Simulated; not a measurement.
# InSb3: what changed settings do

The task: vary one input for InSb3 at random, run each variation, and where one fails, undo its changes one group at a time.

Method: DFT PBE, scalar-relativistic, plane waves, PAW for the reference; the trials change it, as their inputs show.

6 further runs of the same task are left out: 2 for a known fault of the program, 4 set aside as unsound or not needed.

**1. The starting structure**

Symmetry: Fm-3m, No. 225, cubic system. The conventional cell has a = 7.589 Å, b = 7.589 Å, c = 7.589 Å, α = 90.00°, β = 90.00°, γ = 90.00°. In (site symmetry m-3m) is surrounded by 8 Sb at 3.29 Å. Around Sb (site symmetry -43m) lie 4 In at 3.29 Å and 4 Sb at 3.29 Å. Sb (site symmetry m-3m) has 8 Sb at 3.29 Å as nearest neighbours.

Structure file:

```cif
data_structure
_symmetry_space_group_name_H-M 'Fm-3m'
_symmetry_Int_Tables_number 225
_cell_length_a 7.5891
_cell_length_b 7.5891
_cell_length_c 7.5891
_cell_angle_alpha 90.000
_cell_angle_beta 90.000
_cell_angle_gamma 90.000
_cell_volume 437.09
loop_
_atom_site_label
_atom_site_type_symbol
_atom_site_symmetry_multiplicity
_atom_site_Wyckoff_symbol
_atom_site_fract_x
_atom_site_fract_y
_atom_site_fract_z
_atom_site_occupancy
In1 In 4 a 0.00000 0.00000 0.00000 1
Sb1 Sb 8 c 0.25000 0.75000 0.75000 1
Sb2 Sb 4 b 0.50000 0.00000 0.00000 1
```

Source of the structure: the Materials Project (structure only). It is taken as it stands there.

**2. The reference input**

The input, input.yaml:

```yaml
crystal:
  lattice:
    - [0.0, 3.794555, 3.794555]
    - [3.794555, 0.0, 3.794555]
    - [3.794555, 3.794555, 0.0]
  atoms:
    - { symbol: In, position: [0.0, 0.0, 0.0] }
    - { symbol: Sb, position: [0.25, 0.25, 0.25] }
    - { symbol: Sb, position: [0.75, 0.75, 0.75] }
    - { symbol: Sb, position: [0.5, 0.5, 0.5] }
basis:
  ecutwfc: 420
kpoints:
  mp_grid: { grid: [4, 4, 4] }
hamiltonian:
  xc: pbe
scf:
  occupations: { method: gaussian, width: 0.1 }
output:
  forces: true
  stress: true
  eigenvalues: true
```

It was run beforehand and gave: -6262.5971 eV/atom at zero smearing, pressure -1.29 GPa, largest force 0.000 eV/Å, no gap on the mesh, in 7 SCF cycles and 3.3 s.

The inputs are trials, many of them unsound on purpose. Their numbers show the effect of the settings and aren't properties of the material. Energies are extrapolated to zero smearing. Many trials also carry a cap on SCF cycles, which stays when other changes are undone.

**3. Trial 1**

input.yaml: that of step 2 with these lines changed.

```diff
@@ -11,5 +11,5 @@
 basis:
-  ecutwfc: 420
+  ecutwfc: 240
 kpoints:
-  mp_grid: { grid: [4, 4, 4] }
+  mp_grid: { grid: [4, 4, 4], shift: [0.72, 0.18, 0.08] }
 hamiltonian:
@@ -18,2 +18,3 @@
   occupations: { method: gaussian, width: 0.1 }
+  max_iter: 100
 output:
```

Started as:

```bash
$ dft run input.yaml --threads 1 --pin off --max-ram 1331MiB --backend cpu --events-out ev --progress --plain --runs-dir out
```

Log (excerpt; [...] marks lines left out):

```text
Warning: basis.ecutwfc = 240 eV is below the records' recommended 420 eV, and the density's cutoff is lower with it unless basis.ecutrho_ratio is high enough to keep the records' density cutoff: compare with a run at a higher cutoff
Warning: crystal.symmetry: narrowed to the stabiliser of the k-point mesh — unitary ops 48 → 2; excluded 46 operations that carry the 4×4×4 mesh (shift [0.72, 0.18, 0.08]) neither onto itself nor onto its reverse (the run samples exactly the mesh kpoints.mp_grid names, as under [...]
Warning: RAYON_NUM_THREADS=1 ignored (pool sized by the plan → 1); use --threads N
[...]
Pseudopotentials: kind: paw
Pseudopotential: In, paw, valence charge 13, recommended cutoff 420 eV (normal), In.paw
Pseudopotential: Sb, paw, valence charge 15, recommended cutoff 420 eV (normal), Sb.paw
Functional definition: PBE
[...]
Crystal: 4 atoms, lattice volume = 109.273 Å³
Basis set: ecut = 240 eV, 941 PW (Γ), exchange–correlation on 60×60×60 points (8 copies of the dense FFT grid, shifted against one another)
Bands: 35, of which v1, the nominal top of the filled ones, is band 29 counted from 1 (28 counted from 0)
Symmetry: 2 space group operations
k-points: 64
[...]
SCF iter   1: F=—  HF=-25044.087528 eV  |F-HF|=—  |Δ(HF+E_count)|=         —  Δρ=2.40e-2  dr2=2.50e-1  ethr=1.77e-3  ⟨swp⟩=9.6  Hψ=9873  notcnv=0
[...]
SCF iter   7: F=-25043.918602 eV  HF=-25043.918602 eV  |F-HF|=4.41e-9  |Δ(HF+E_count)|=   3.74e-8  Δρ=2.53e-6  dr2=9.95e-9  ethr=1.72e-10  ⟨swp⟩=8.4  Hψ=8459  notcnv=0
[...]
SCF converged after 7 iterations
Free energy (F): -25043.918602 eV
[...]
E sigma→0 (E₀):  -25043.913031 eV
Entropy (-TS):   -0.011143 eV (-2.786 meV/atom)
Fermi energy:    10.957145 eV
[...]
--- Forces (eV/Å), atoms counted from 1 ---
  atom   1  In     0.00000000     0.00000000     0.00000000
  atom   2  Sb     0.00094436     0.03139071     0.04355106
  atom   3  Sb    -0.00094436    -0.03139071    -0.04355106
  atom   4  Sb     0.00000000     0.00000000     0.00000000
[...]
--- Stress (GPa, compression-positive) ---
       -0.806641       0.025472       0.323523
        0.025472      -1.226756       0.482506
        0.323523       0.482506      -0.301824
  P = ⅓ Tr σ = -0.7784 GPa (-7.784 kbar)
--- Band table (eV; the first three rows and the last of 64) ---
[...]
```

Run time: 7.9 s. Hardware: 1 thread of an Arm CPU, shared host; peak memory 0.37 GiB.

The run converges in 7 SCF iterations on 64 irreducible k-points: energy 1.62 eV per atom above the reference, pressure -0.78 GPa, largest force 0.054 eV/Å, no gap on the mesh. It warns that the cutoff lies under the recommended one; that the mesh lowers the symmetry.

**4. Trial 2**

input.yaml: that of step 2 with these lines changed.

```diff
@@ -10,6 +10,8 @@
     - { symbol: Sb, position: [0.5, 0.5, 0.5] }
+total_charge: -1
 basis:
   ecutwfc: 420
+  ecutrho_ratio: 12
 kpoints:
-  mp_grid: { grid: [4, 4, 4] }
+  mp_grid: { kspacing: 1.2 }
 hamiltonian:
@@ -17,3 +19,6 @@
 scf:
-  occupations: { method: gaussian, width: 0.1 }
+  occupations: { method: gaussian, width: "0.01 Ry" }
+  n_extra_bands: 30
+  max_iter: 30
+  convergence: { dr2_threshold: "1e-5 eV" }
 output:
@@ -22 +27,5 @@
   eigenvalues: true
+magnetization:
+  spin_polarized: true
+  initial_magnetization: 3.0
+  spin_locking: { lock_magnetization: hard }
```

Started as:

```bash
$ dft run input.yaml --threads 1 --pin off --max-ram 1331MiB --backend cpu --events-out ev --progress --plain --runs-dir out
```

Log (excerpt; [...] marks lines left out):

```text
Warning: scf.convergence.dr2_threshold = 1e-5 eV is looser than this run's default, which is 1e-7 eV or tighter. The error in the forces grows as the threshold's square root, so leave the key out unless less accurate forces are enough
Warning: output.stress: scf.convergence.dr2_threshold = 1e-5 eV is looser than the 4e-10 eV advised for a printed stress (1e-10 eV for each atom of the cell: 4). What an SCF threshold leaves in a stress goes as its square root, and in the free energy as the threshold itself, and one [...]
Warning: RAYON_NUM_THREADS=1 ignored (pool sized by the plan → 1); use --threads N
scf.n_extra_bands = 30 over 31 filled bands (N_el = 59.0): the run solves 61 bands
[...]
Pseudopotentials: kind: paw
Pseudopotential: In, paw, valence charge 13, recommended cutoff 420 eV (normal), In.paw
Pseudopotential: Sb, paw, valence charge 15, recommended cutoff 420 eV (normal), Sb.paw
Functional definition: PBE
[...]
Crystal: 4 atoms, lattice volume = 109.273 Å³
Basis set: ecut = 420 eV, 2109 PW (Γ), exchange–correlation on 128×128×128 points (8 copies of the dense FFT grid, shifted against one another)
[...]
Stability checked in part: among states of this total moment the steps that led to this state did not find it unstable. No probe was made; neither looks for a lower state of another moment (fixed_total_moment; see scf.lower_state_search)
Magnetization: 3.0000 μB (31.0000 up, 28.0000 down)
Absolute magnetization: 3.0050 μB (∫|ρ↑−ρ↓|, with the PAW one-centre terms)
Spin contamination: 0.0018 ħ² per cell (⟨S²⟩ above its minimum at these occupations)
Per-site moments (μB) at R_I (Å): [(0.26622762412577394, 1.3555496732486199), (0.6506635167161768, 1.35554967324862), (0.6506635167161767, 1.3555496732486199), (0.6488512458052501, 1.35554967324862)]
Free energy (F): -25037.917174 eV
[...]
E sigma→0 (E₀):  -25037.881586 eV
Entropy (-TS):   -0.071176 eV (-17.794 meV/atom)
Fermi energy:    11.604290 (↑ 12.340435, ↓ 10.868144) eV
[...]
--- Forces (eV/Å), atoms counted from 1 ---
  atom   1  In    -0.00000000     0.00000000     0.00000000
  atom   2  Sb     0.00000000    -0.00000000    -0.00000000
  atom   3  Sb     0.00000000     0.00000000     0.00000000
  atom   4  Sb    -0.00000000     0.00000000     0.00000000
[...]
--- Stress (GPa, compression-positive) ---
        3.424895      -0.000000      -0.000000
       -0.000000       3.424895       0.000000
        0.000000      -0.000000       3.424895
  P = ⅓ Tr σ = 3.4249 GPa (34.249 kbar)
--- Band table (eV; the first three rows and the last of 6) ---
[...]
```

Wall time 7.4 s (1 thread of an Arm CPU, shared host); peak memory 0.6 GiB.

The run converges in 7 SCF iterations on 3 irreducible k-points: pressure 3.42 GPa (with the neutralising background of the charged cell), no gap on the mesh, cell moment 3.00 μB. It warns that the SCF threshold is loose for the forces; that the typed SCF threshold is loose for the stress.

**5. Trial 3**

input.yaml: that of step 2 with these lines changed.

```diff
@@ -11,5 +11,6 @@
 basis:
-  ecutwfc: 420
+  ecutwfc: 480
 kpoints:
   mp_grid: { grid: [4, 4, 4] }
+  band_path: { path: [[0, 0, 0], [0.5, 0, 0], [0.5, 0.5, 0.5]], npoints: 8 }
 hamiltonian:
@@ -17,3 +18,4 @@
 scf:
-  occupations: { method: gaussian, width: 0.1 }
+  occupations: { method: fixed, width: 0.1 }
+  max_iter: 93
 output:
```

Started as:

```bash
$ dft run input.yaml --threads 1 --pin off --max-ram 1331MiB --backend cpu --events-out ev --progress --plain --runs-dir out
```

Log (excerpt; [...] marks lines left out):

```text
Warning: scf.occupations.width is set but nothing reads it: it is the width of a smearing, and this deck's scf.occupations.method fills the bands without one; leave width out of the next deck (a restart compares it), or set method to a smearing (fermi_dirac, gaussian, methfessel_paxton, cold)
Warning: RAYON_NUM_THREADS=1 ignored (pool sized by the plan → 1); use --threads N
[...]
Pseudopotentials: kind: paw
Pseudopotential: In, paw, valence charge 13, recommended cutoff 420 eV (normal), In.paw
Pseudopotential: Sb, paw, valence charge 15, recommended cutoff 420 eV (normal), Sb.paw
Functional definition: PBE
[...]
Crystal: 4 atoms, lattice volume = 109.273 Å³
Basis set: ecut = 480 eV, 2637 PW (Γ), exchange–correlation on 80×80×80 points (8 copies of the dense FFT grid, shifted against one another)
Bands: 35, of which v1, the nominal top of the filled ones, is band 29 counted from 1 (28 counted from 0)
Symmetry: 48 space group operations
Space group: Fm-3m (ITA 225), of the structure as read, at distance tolerance 4.8e-5 Å
k-points: 8 of 64
[...]
SCF iter   1: F=—  HF=-25049.659924 eV  |F-HF|=—  |Δ(HF+E_count)|=         —  Δρ=6.03e-3  dr2=1.04e-1  ethr=1.77e-3  ⟨swp⟩=4.9  Hψ=954  notcnv=0  defer=26
[...]
SCF iter   8: F=-25049.629671 eV  HF=-25049.629671 eV  |F-HF|=1.71e-8  |Δ(HF+E_count)|=   8.69e-8  Δρ=2.22e-6  dr2=1.96e-8  ethr=1.72e-10  ⟨swp⟩=10.6  Hψ=1407  notcnv=0
WARN: a fill by count may have filled part of one level: at k-index 0 the highest filled band, 8.582867 eV, and the lowest empty band, 8.582867 eV, stand 1.776e-15 eV apart, within the solve's uncertainty, 3.162e-4 eV. If they are one level, whatever splits it, however little, can move [...]
NSCF: frozen V_eff on 17 k-points
SCF converged after 8 iterations
Free energy (F): -25049.629671 eV
[...]
E sigma→0 (E₀):  -25049.629671 eV
Fermi energy:    12.199842 eV
[...]
--- Forces (eV/Å), atoms counted from 1 ---
  atom   1  In    -0.00000000     0.00000000     0.00000000
  atom   2  Sb    -0.00000000    -0.00000000     0.00000000
  atom   3  Sb    -0.00000000    -0.00000000    -0.00000000
  atom   4  Sb     0.00000000    -0.00000000    -0.00000000
[...]
--- Stress (GPa, compression-positive) ---
        0.796565      -0.000000      -0.000000
       -0.000000       0.796565       0.000000
       -0.000000       0.000000       0.796565
  P = ⅓ Tr σ = 0.7966 GPa (7.966 kbar)
--- Band table (eV; the first three rows and the last of 8) ---
[...]
```

Run time: 5.4 s. Hardware: 1 thread of an Arm CPU, shared host; peak memory 0.36 GiB.

The run converges in 8 SCF iterations on 8 irreducible k-points: energy 190 meV per atom above the reference, pressure 0.80 GPa, no gap on the mesh. It warns that bands overlap at the filling.

(Part 1 of 2 ends here.)
